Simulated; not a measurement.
# Na3HfO: one candidate of a structure search, part 3 of 3

Where does this trial cell of Na3HfO go when cell and atoms are let free?

DFT PBE, scalar-relativistic, plane waves, PAW. Earlier steps stand in the parts before.

## (4) Final relaxation

The end of the coarse run is made exact in the group found at a tolerance of 0.06 Å and reduced to its primitive cell.

input.yaml

```yaml
crystal:
  lattice:
    - [4.7504972035, 0.0, 0.0]
    - [0.0, 4.7504972035, 0.0]
    - [0.0, 0.0, 4.7504972035]
  atoms:
    - { symbol: Na, position: [0.5, 0.0, 0.5] }
    - { symbol: Na, position: [0.0, 0.5, 0.5] }
    - { symbol: Na, position: [0.5, 0.5, 0.0] }
    - { symbol: Hf, position: [0.0, 0.0, 0.0] }
    - { symbol: O, position: [0.5, 0.5, 0.5] }
basis:
  ecutwfc: 420
kpoints:
  mp_grid: { grid: [8, 8, 8] }
hamiltonian:
  xc: pbe
scf:
  occupations: { method: gaussian, width: 0.1 }
output:
  forces: true
  stress: true
  eigenvalues: true
relax:
  adjacent_minimum: "off"
  f_tol: 0.01
  max_steps: 80
  cell: { stress_tol: 0.05 }
```

The run is started by

```sh
dft run input.yaml --threads 1 --pin off --max-ram 2560MiB --backend cpu --events-out ev --progress --plain --runs-dir out
```

Output, cut to the lines that bear on the results:

```text
Warning: RAYON_NUM_THREADS=1 ignored (pool sized by the plan → 1); use --threads N
[...]
Pseudopotentials: kind: paw
Pseudopotential: Na, paw, valence charge 9, recommended cutoff 420 eV (normal), Na.paw
Pseudopotential: Hf, paw, valence charge 26, recommended cutoff 420 eV (normal), Hf.paw
Pseudopotential: O, paw, valence charge 6, recommended cutoff 420 eV (normal), O.paw
Functional definition: PBE
[...]
Crystal: 5 atoms, lattice volume = 107.206 Å³
[...]
  F+E_penalty+E_count = -20744.22831285 eV   max|allowed force component| = 3.117e-29 eV/Å   (the final SCF, on the basis selected at the relaxed cell)
  cell:  # Å, volume = 107.2055 Å³
    - [4.7504972035, 0.0, 0.0]
    - [0.0, 4.7504972035, 0.0]
    - [0.0, 0.0, 4.7504972035]
  atoms:
    - { symbol: Na, position: [0.5, 0.0, 0.5] }
    - { symbol: Na, position: [0.0, 0.5, 0.5] }
    - { symbol: Na, position: [0.5, 0.5, 0.0] }
    - { symbol: Hf, position: [0.0, 0.0, 0.0] }
    - { symbol: O, position: [0.5, 0.5, 0.5] }
```

Wall time 16 s (1 thread of Arm Neoverse V1, shared host); peak memory 0.42 GiB.

Step by step:

```
step  E - E(step 1) (eV/cell)  largest force component (eV/Å)  pressure (GPa)  volume (Å³)
   1                   0.0000                          0.0000            0.00       107.21
   2                   0.0000                          0.0000            0.00       107.21
```

Step 1 is the start. Step 2 repeats the geometry before it on a plane-wave basis chosen anew for that cell, so its energy need not be comparable with the rows above.

|  | before | after | change |
| --- | --- | --- | --- |
| a (Å) | 4.750 | 4.750 | 0.0 % |
| b (Å) | 4.750 | 4.750 | 0.0 % |
| c (Å) | 4.750 | 4.750 | 0.0 % |
| volume (Å³/atom) | 21.44 | 21.44 | 0.0 % |
| shortest distance (Å) | 2.375 | 2.375 | 0.0 % |
| space group (0.01 Å) | Pm-3m | Pm-3m | same |

Forces and stress were held to the start's 48 operations: a distortion of lower symmetry was not tested.

## (5) Variant: dr2_threshold 1.0e-11

Changes to input.yaml since step 4:

```diff
@@ -19,6 +19,7 @@
   occupations: { method: gaussian, width: 0.1 }
+  convergence: { dr2_threshold: 1.0e-11 }
 output:
   forces: true
+  eigenvalues: true
   stress: true
-  eigenvalues: true
 relax:
```

The run is started by

```sh
dft run input.yaml --threads 1 --pin off --max-ram 2560MiB --backend cpu --events-out ev --progress --plain --runs-dir out
```

Output, cut to the lines that bear on the results:

```text
Warning: RAYON_NUM_THREADS=1 ignored (pool sized by the plan → 1); use --threads N
[...]
[... 5 set-up lines as earlier in the session ...]
[...]
Crystal: 5 atoms, lattice volume = 107.206 Å³
[...]
  F+E_penalty+E_count = -20744.22831285 eV   max|allowed force component| = 3.501e-29 eV/Å   (the final SCF, on the basis selected at the relaxed cell)
  cell:  # Å, volume = 107.2055 Å³
    - [4.7504972035, 0.0, 0.0]
    - [0.0, 4.7504972035, 0.0]
    - [0.0, 0.0, 4.7504972035]
  atoms:
    - { symbol: Na, position: [0.5, 0.0, 0.5] }
    - { symbol: Na, position: [0.0, 0.5, 0.5] }
    - { symbol: Na, position: [0.5, 0.5, 0.0] }
    - { symbol: Hf, position: [0.0, 0.0, 0.0] }
    - { symbol: O, position: [0.5, 0.5, 0.5] }
```

Run time: 20 s. Hardware: 1 thread of Arm Neoverse V1, shared host; peak memory 0.41 GiB.

| run | ending | energy change | pressure (GPa) | gap (eV) | force (eV/Å) | cycles | time |
| --- | --- | --- | --- | --- | --- | --- | --- |
| step 4 | converged | 0 | 0.0 | 0.00 | 0.00 | - | 16 s |
| variant | converged | 0.0 meV/atom | 0.0 | 0.00 | 0.00 | - | 20 s |

The changed convergence setting doesn't alter the result here (within 0.5 meV/atom).

## (6) Outcome

This closing draws on all 3 parts. Changes of volume or cell count from the first structure of part 1.

| quantity | value |
| --- | --- |
| symmetry at the end (tolerance 0.05 Å) | space group Pm-3m (No. 221) |
| conventional cell | a = 4.750 Å, b = 4.750 Å, c = 4.750 Å, α = 90.00°, β = 90.00°, γ = 90.00° |
| volume | 21.44 Å³/atom |
| energy over the elements (uncorrected; H, N, O, F and Cl as molecules) | +0.27 eV/atom |
| gap on the mesh | none (metal) |

In words: The space group Pm-3m (No. 221) is kept, and the volume per atom grows by 14.1 % from the first guess. With a positive formation energy it can't be a ground state. No finished test with a distortion of lower symmetry is shown, so the end may be a saddle point. Spin-orbit coupling is left out for Hf. Spin polarisation is off in the runs that give these values; a magnetic solution could lie lower.
